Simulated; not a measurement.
# CH4FNO2W: single points with varied inputs

How do the results and run time of CH4FNO2W respond when the settings are drawn wide?

Method: the settings change from run to run; program: unnamed code, Gaussian basis.

**1. The relaxed structure**

The structure was relaxed beforehand with PBE0-D4 in a triple-zeta def2 set. W takes a core potential in def2 sets; no spin-orbit term is included.

SMILES `C[N]=[W](=[O])([OH])[F]`, 10 atoms, charge 0, spin multiplicity 1.

Atoms are counted from 1 here; the program's logs count them from 0.

Bond lengths: C1–N2 1.420 Å, C1–H7 1.095 Å, C1–H8 1.095 Å, C1–H9 1.094 Å, N2–W3 1.741 Å, W3–O4 1.705 Å, W3–O5 1.887 Å, W3–F6 1.873 Å, O5–H10 0.959 Å. Angles: N2–C1–H7 110.1°, N2–C1–H8 111.5°, N2–C1–H9 110.1°, H7–C1–H8 108.6°, H7–C1–H9 107.7°, H8–C1–H9 108.7°, C1–N2–W3 155.0°, N2–W3–O4 108.0°, N2–W3–O5 108.3°, N2–W3–F6 108.2°, O4–W3–O5 109.1°, O4–W3–F6 110.4°, O5–W3–F6 112.8°, W3–O5–H10 124.6°.

**2. r2SCAN50/def2-SVPD**

This run has high accuracy.

Contents of in.yaml:

```yaml
crystal:
  periodic: [false, false, false]
  atoms:
    - {symbol: C, position_ang: [-0.112528, -1.450823, 1.031380]}
    - {symbol: N, position_ang: [0.016695, -0.153256, 0.470224]}
    - {symbol: W, position_ang: [-0.337515, 1.117076, -0.666467]}
    - {symbol: O, position_ang: [-1.450232, 0.509748, -1.807241]}
    - {symbol: O, position_ang: [1.262624, 1.581674, -1.552840]}
    - {symbol: F, position_ang: [-1.087050, 2.552231, 0.276085]}
    - {symbol: H, position_ang: [0.865618, -1.939761, 1.079334]}
    - {symbol: H, position_ang: [-0.787718, -2.079002, 0.440332]}
    - {symbol: H, position_ang: [-0.500412, -1.382775, 2.052375]}
    - {symbol: H, position_ang: [2.130518, 1.244888, -1.323182]}
basis:
  gaussian: {orbitals: def2-SVPD}
hamiltonian: {xc: {name: r2SCAN50}}
accuracy: high
output: {forces: true}
```

Command:

```bash
$ dft run in.yaml --threads 4 --pin off --events-out ev --progress --plain --max-ram 11315MiB
```

Standard output:

```text
Functional definition: r2SCAN50
  name "r2SCAN50"
  cite "Bursch, Neugebauer, Ehlert & Grimme, J. Chem. Phys. 156, 134105 (2022) doi:10.1063/5.0086040"
  cite "Furness, Kaplan, Ning, Perdew & Sun, J. Phys. Chem. Lett. 11, 8208 (2020) doi:10.1021/acs.jpclett.0c02405"
  cite "Furness, Kaplan, Ning, Perdew & Sun, J. Phys. Chem. Lett. 11, 9248 (2020) doi:10.1021/acs.jpclett.0c03077"
  parent r2scan
  parameter a = 0.5
  parameter k0 = 0.174
  parameter k1 = 0.065
  parameter a1 = 4.9479
  exchange = (1 - a)*r2scan_x(k0 = k0, k1 = k1, a1 = a1) + a*exact_x
  correlation = r2scan_c
3599 factors; integrals over basis functions are off by at most 3.5e-9 eV
mean field evaluation 1: about -11200.7625 eV, gradient 9.1e1 eV
mean field evaluation 2: about -11130.6334 eV, gradient 2.2e2 eV
mean field evaluation 4: about -11215.6784 eV, gradient 1.3e1 eV
mean field evaluation 8: about -11216.4281 eV, gradient 2.3e0 eV
mean field evaluation 16: about -11216.4400 eV, gradient 3.6e-3 eV
mean field -11216.43997125 eV, -412.1965661674 hartree, gradient 9.8e-8 eV, S^2 0.000000; 0 other end points of the search recorded, 0 dependent functions left out
the calculation of the forces begins
reference -11216.43997206 eV, -412.1965661971 hartree; 28, 28 occupied and 148, 148 virtual orbitals, 3599 factors
Total energy: -11216.43997206 eV, -412.1965661971 hartree
Atom 0 at    -0.112528    -1.450823     1.031380 Å, force     0.003500     0.067825    -0.042434 eV/Å
Atom 1 at     0.016695    -0.153256     0.470224 Å, force    -0.192760     0.468771    -0.531963 eV/Å
Atom 2 at    -0.337515     1.117076    -0.666467 Å, force    -0.365057    -0.815824    -0.174626 eV/Å
Atom 3 at    -1.450232     0.509748    -1.807241 Å, force     0.666415     0.318520     0.697403 eV/Å
Atom 4 at     1.262624     1.581674    -1.552840 Å, force     0.220780    -0.299798     0.324961 eV/Å
Atom 5 at    -1.087050     2.552231     0.276085 Å, force     0.055464    -0.093413    -0.044043 eV/Å
Atom 6 at     0.865618    -1.939761     1.079334 Å, force    -0.085556     0.064302    -0.011982 eV/Å
Atom 7 at    -0.787718    -2.079002     0.440332 Å, force     0.060088     0.078822     0.044147 eV/Å
Atom 8 at    -0.500412    -1.382775     2.052375 Å, force     0.036285     0.014529    -0.099471 eV/Å
Atom 9 at     2.130518     1.244888    -1.323182 Å, force    -0.399159     0.196267    -0.161992 eV/Å
Dipole moment:     0.627233    -0.384829     0.374784 e Å
```

It took 15 s on 4 threads of Intel Xeon Platinum 8488C, shared host; peak memory 1.2 GiB.

Largest force 1.016 eV/Å, dipole 3.97 D.

**3. BHLYP/ANO-RCC-VTZP**

Options: coordinates scaled by 0.96, D4 dispersion.

Contents of in.yaml:

```yaml
crystal:
  periodic: [false, false, false]
  atoms:
    - {symbol: C, position_ang: [-0.108027, -1.392790, 0.990125]}
    - {symbol: N, position_ang: [0.016027, -0.147126, 0.451415]}
    - {symbol: W, position_ang: [-0.324014, 1.072393, -0.639808]}
    - {symbol: O, position_ang: [-1.392222, 0.489358, -1.734952]}
    - {symbol: O, position_ang: [1.212119, 1.518407, -1.490727]}
    - {symbol: F, position_ang: [-1.043568, 2.450142, 0.265042]}
    - {symbol: H, position_ang: [0.830993, -1.862170, 1.036161]}
    - {symbol: H, position_ang: [-0.756209, -1.995842, 0.422719]}
    - {symbol: H, position_ang: [-0.480396, -1.327464, 1.970280]}
    - {symbol: H, position_ang: [2.045297, 1.195093, -1.270254]}
basis:
  gaussian: {orbitals: ANO-RCC-VTZP}
hamiltonian: {xc: {name: BHLYP}, dispersion: d4}
output: {forces: true}
```

Same command.

Standard output:

```text
Functional definition: BHLYP
  name "BHLYP"
  cite "Becke, J. Chem. Phys. 98, 1372 (1993) doi:10.1063/1.464304"
  cite "Becke, Phys. Rev. A 38, 3098 (1988) doi:10.1103/PhysRevA.38.3098"
  cite "Lee, Yang & Parr, Phys. Rev. B 37, 785 (1988) doi:10.1103/PhysRevB.37.785"
  parameter a = 0.5
  exchange = (1 - a)*b88_x + a*exact_x
  correlation = lyp_c
2170 factors; integrals over basis functions are off by at most 1.0e-3 eV
mean field evaluation 1: about -448729.5556 eV, gradient 1.1e2 eV
mean field evaluation 2: about -448662.8323 eV, gradient 2.5e2 eV
mean field evaluation 4: about -448747.4674 eV, gradient 1.2e1 eV
mean field evaluation 8: about -448747.6194 eV, gradient 3.7e-1 eV
mean field evaluation 16: about -448747.7508 eV, gradient 3.3e-3 eV
mean field -448747.75082997 eV, -16491.1756708513 hartree, gradient 3.9e-5 eV, S^2 0.000000; 0 other end points of the search recorded, 0 dependent functions left out
the calculation of the forces begins
reference -448747.75105979 eV, -16491.1756792967 hartree; 58, 58 occupied and 252, 252 virtual orbitals, 2170 factors
Total energy: -448748.05917219 eV, -16491.1870022185 hartree
Relativity: scalar
Atom 0 at    -0.108027    -1.392790     0.990125 Å, force    -0.011196    -0.867471     0.467309 eV/Å
Atom 1 at     0.016027    -0.147126     0.451415 Å, force     0.891741    -0.554323     1.383619 eV/Å
Atom 2 at    -0.324014     1.072393    -0.639808 Å, force     0.603922     1.908335     0.175864 eV/Å
Atom 3 at    -1.392222     0.489358    -1.734952 Å, force    -2.756827    -1.524390    -2.784092 eV/Å
Atom 4 at     1.212119     1.518407    -1.490727 Å, force     0.729561     1.138697    -1.477426 eV/Å
Atom 5 at    -1.043568     2.450142     0.265042 Å, force    -1.011119     1.985694     1.268123 eV/Å
Atom 6 at     0.830993    -1.862170     1.036161 Å, force     1.153495    -0.709581     0.112396 eV/Å
Atom 7 at    -0.756209    -1.995842     0.422719 Å, force    -0.822033    -0.842129    -0.672609 eV/Å
Atom 8 at    -0.480396    -1.327464     1.970280 Å, force    -0.474016    -0.044573     1.270991 eV/Å
Atom 9 at     2.045297     1.195093    -1.270254 Å, force     1.696472    -0.490260     0.255824 eV/Å
Dipole moment:     0.604608    -0.284901     0.337226 e Å
```

Run time: 45 s. Hardware: 4 threads of Intel Xeon Platinum 8488C, shared host; peak memory 1.9 GiB.

Largest force 4.204 eV/Å, dipole 3.60 D.

**4. r2SCAN/ANO-RCC-VTZP**

Set apart from the defaults: finite nuclei, relativity set to scalar, the search for lower states set to full.

Contents of in.yaml:

```yaml
crystal:
  periodic: [false, false, false]
  atoms:
    - {symbol: C, position_ang: [-0.112528, -1.450823, 1.031380]}
    - {symbol: N, position_ang: [0.016695, -0.153256, 0.470224]}
    - {symbol: W, position_ang: [-0.337515, 1.117076, -0.666467]}
    - {symbol: O, position_ang: [-1.450232, 0.509748, -1.807241]}
    - {symbol: O, position_ang: [1.262624, 1.581674, -1.552840]}
    - {symbol: F, position_ang: [-1.087050, 2.552231, 0.276085]}
    - {symbol: H, position_ang: [0.865618, -1.939761, 1.079334]}
    - {symbol: H, position_ang: [-0.787718, -2.079002, 0.440332]}
    - {symbol: H, position_ang: [-0.500412, -1.382775, 2.052375]}
    - {symbol: H, position_ang: [2.130518, 1.244888, -1.323182]}
basis:
  gaussian: {orbitals: ANO-RCC-VTZP, nuclear_model: gaussian}
hamiltonian: {xc: {name: r2SCAN}, pseudopotentials: {relativity: scalar}}
scf: {lower_state_search: full}
output: {forces: true}
```

The command is unchanged.

Standard output:

```text
Functional definition: r2SCAN
  name "r2SCAN"
  cite "Furness, Kaplan, Ning, Perdew & Sun, J. Phys. Chem. Lett. 11, 8208 (2020) doi:10.1021/acs.jpclett.0c02405"
  cite "Furness, Kaplan, Ning, Perdew & Sun, J. Phys. Chem. Lett. 11, 9248 (2020) doi:10.1021/acs.jpclett.0c03077"
  parent r2scan
  parameter k0 = 0.174
  parameter k1 = 0.065
  parameter a1 = 4.9479
  exchange = r2scan_x(k0 = k0, k1 = k1, a1 = a1)
  correlation = r2scan_c
2307 factors; their error is unknown
mean field evaluation 1: about -448668.0573 eV, gradient 1.4e2 eV
mean field evaluation 2: about -448362.2611 eV, gradient 4.4e2 eV
mean field evaluation 4: about -448686.8663 eV, gradient 7.5e1 eV
mean field evaluation 8: about -448696.0406 eV, gradient 2.0e0 eV
mean field evaluation 16: about -448696.0080 eV, gradient 1.2e-3 eV
mean field evaluation 32: about -448639.1195 eV, gradient 1.2e2 eV
mean field evaluation 64: about -448694.9141 eV, gradient 2.8e1 eV
mean field evaluation 96: about -448696.0080 eV, gradient 4.5e-2 eV
mean field evaluation 128: about -448696.0080 eV, gradient 9.8e-5 eV
mean field -448696.00799971 eV, -16489.2741569118 hartree, gradient 4.1e-5 eV, S^2 0.000000; 5 other end points of the search recorded, 0 dependent functions left out
the calculation of the forces begins
reference -448696.00802599 eV, -16489.2741578774 hartree; 58, 58 occupied and 252, 252 virtual orbitals, 2307 factors
Total energy: -448696.00802599 eV, -16489.2741578774 hartree
Relativity: scalar
Atom 0 at    -0.112528    -1.450823     1.031380 Å, force    -0.028672    -0.146938     0.047039 eV/Å
Atom 1 at     0.016695    -0.153256     0.470224 Å, force     0.020274     0.164347    -0.030678 eV/Å
Atom 2 at    -0.337515     1.117076    -0.666467 Å, force     0.096619     0.139102     0.085805 eV/Å
Atom 3 at    -1.450232     0.509748    -1.807241 Å, force    -0.005609     0.014981    -0.015989 eV/Å
Atom 4 at     1.262624     1.581674    -1.552840 Å, force    -0.189740     0.016061    -0.003575 eV/Å
Atom 5 at    -1.087050     2.552231     0.276085 Å, force     0.077075    -0.165788    -0.115250 eV/Å
Atom 6 at     0.865618    -1.939761     1.079334 Å, force    -0.021533     0.009169     0.001257 eV/Å
Atom 7 at    -0.787718    -2.079002     0.440332 Å, force     0.009954     0.006730     0.010678 eV/Å
Atom 8 at    -0.500412    -1.382775     2.052375 Å, force     0.011083    -0.003973    -0.022460 eV/Å
Atom 9 at     2.130518     1.244888    -1.323182 Å, force     0.030549    -0.033691     0.043173 eV/Å
Dipole moment:     0.599483    -0.362619     0.343900 e Å
```

Run time: 46 s. Hardware: 4 threads of Intel Xeon Platinum 8488C, shared host; peak memory 2.2 GiB.

Largest force 0.216 eV/Å, dipole 3.75 D.

**5. B97/ANO-RCC-VTZP**

This run has charge +1, multiplicity 2, a grid of angular degree 47.

Changes to in.yaml since step 4:

```diff
@@ -14,5 +14,6 @@
 basis:
-  gaussian: {orbitals: ANO-RCC-VTZP, nuclear_model: gaussian}
-hamiltonian: {xc: {name: r2SCAN}, pseudopotentials: {relativity: scalar}}
-scf: {lower_state_search: full}
+  gaussian: {orbitals: ANO-RCC-VTZP, final_grid: {core_spheres: 20, valence_spheres: 16, degree: 47}}
+total_charge: 1
+magnetization: {spin_polarized: true, initial_magnetization: 1}
+hamiltonian: {xc: {name: B97}}
 output: {forces: true}
```

Same command.

Standard output:

```text
Functional definition: B97
  name "B97"
  cite "Becke, J. Chem. Phys. 107, 8554 (1997) doi:10.1063/1.475007"
  parameter cx = 0.1943
  parameter cx0 = 0.8094
  parameter cx1 = 0.5073
  parameter cx2 = 0.7481
  parameter css0 = 0.1737
  parameter css1 = 2.3487
  parameter css2 = -2.4868
  parameter cos0 = 0.9454
  parameter cos1 = 0.7471
  parameter cos2 = -4.5961
  exchange = spin_sum(e_x_unif_s*poly(b97_u_x, cx0, cx1, cx2)) + cx*exact_x
  correlation = spin_sum(e_c_pw_same_spin*poly(b97_u_same, css0, css1, css2))
      + integral(e_c_pw_opposite_spin*poly(b97_u_opposite, cos0, cos1, cos2))
2542 factors; their error is unknown
mean field evaluation 1: about -448721.4850 eV, gradient 9.7e1 eV
mean field evaluation 2: about -448489.7091 eV, gradient 2.9e2 eV
mean field evaluation 4: about -448743.2354 eV, gradient 4.6e1 eV
mean field evaluation 8: about -448750.1692 eV, gradient 1.5e0 eV
mean field evaluation 16: about -448750.5995 eV, gradient 5.7e-2 eV
mean field evaluation 32: about -448750.5996 eV, gradient 8.9e-5 eV
mean field -448750.59961637 eV, -16491.2803618204 hartree, gradient 6.8e-6 eV, S^2 0.766727; 2 other end points of the search recorded, 0 dependent functions left out
the calculation of the forces begins
reference -448750.59966253 eV, -16491.2803635166 hartree; 58, 57 occupied and 252, 253 virtual orbitals, 2542 factors
Total energy: -448750.59966253 eV, -16491.2803635166 hartree
Relativity: scalar
Atom 0 at    -0.112528    -1.450823     1.031380 Å, force     1.171124     0.702291     1.092279 eV/Å
Atom 1 at     0.016695    -0.153256     0.470224 Å, force    -0.582452    -3.868238     1.227171 eV/Å
Atom 2 at    -0.337515     1.117076    -0.666467 Å, force    -0.265321     4.739032    -2.618106 eV/Å
Atom 3 at    -1.450232     0.509748    -1.807241 Å, force     0.771454    -0.136433     0.941882 eV/Å
Atom 4 at     1.262624     1.581674    -1.552840 Å, force    -1.613390    -0.436250     0.725057 eV/Å
Atom 5 at    -1.087050     2.552231     0.276085 Å, force     0.613251    -1.065064    -0.707609 eV/Å
Atom 6 at     0.865618    -1.939761     1.079334 Å, force     0.021607    -0.097935    -0.231664 eV/Å
Atom 7 at    -0.787718    -2.079002     0.440332 Å, force    -0.271434     0.094573    -0.364258 eV/Å
Atom 8 at    -0.500412    -1.382775     2.052375 Å, force    -0.300692     0.015721    -0.010018 eV/Å
Atom 9 at     2.130518     1.244888    -1.323182 Å, force     0.455852     0.052302    -0.054735 eV/Å
Dipole moment:     0.646446    -1.051479     0.667224 e Å
```

Run time: 68 s. Hardware: 4 threads of Intel Xeon Platinum 8488C, shared host; peak memory 2.7 GiB.

Largest force 5.421 eV/Å, ⟨S²⟩ 0.767.

(Part 1 of 2 ends here.)
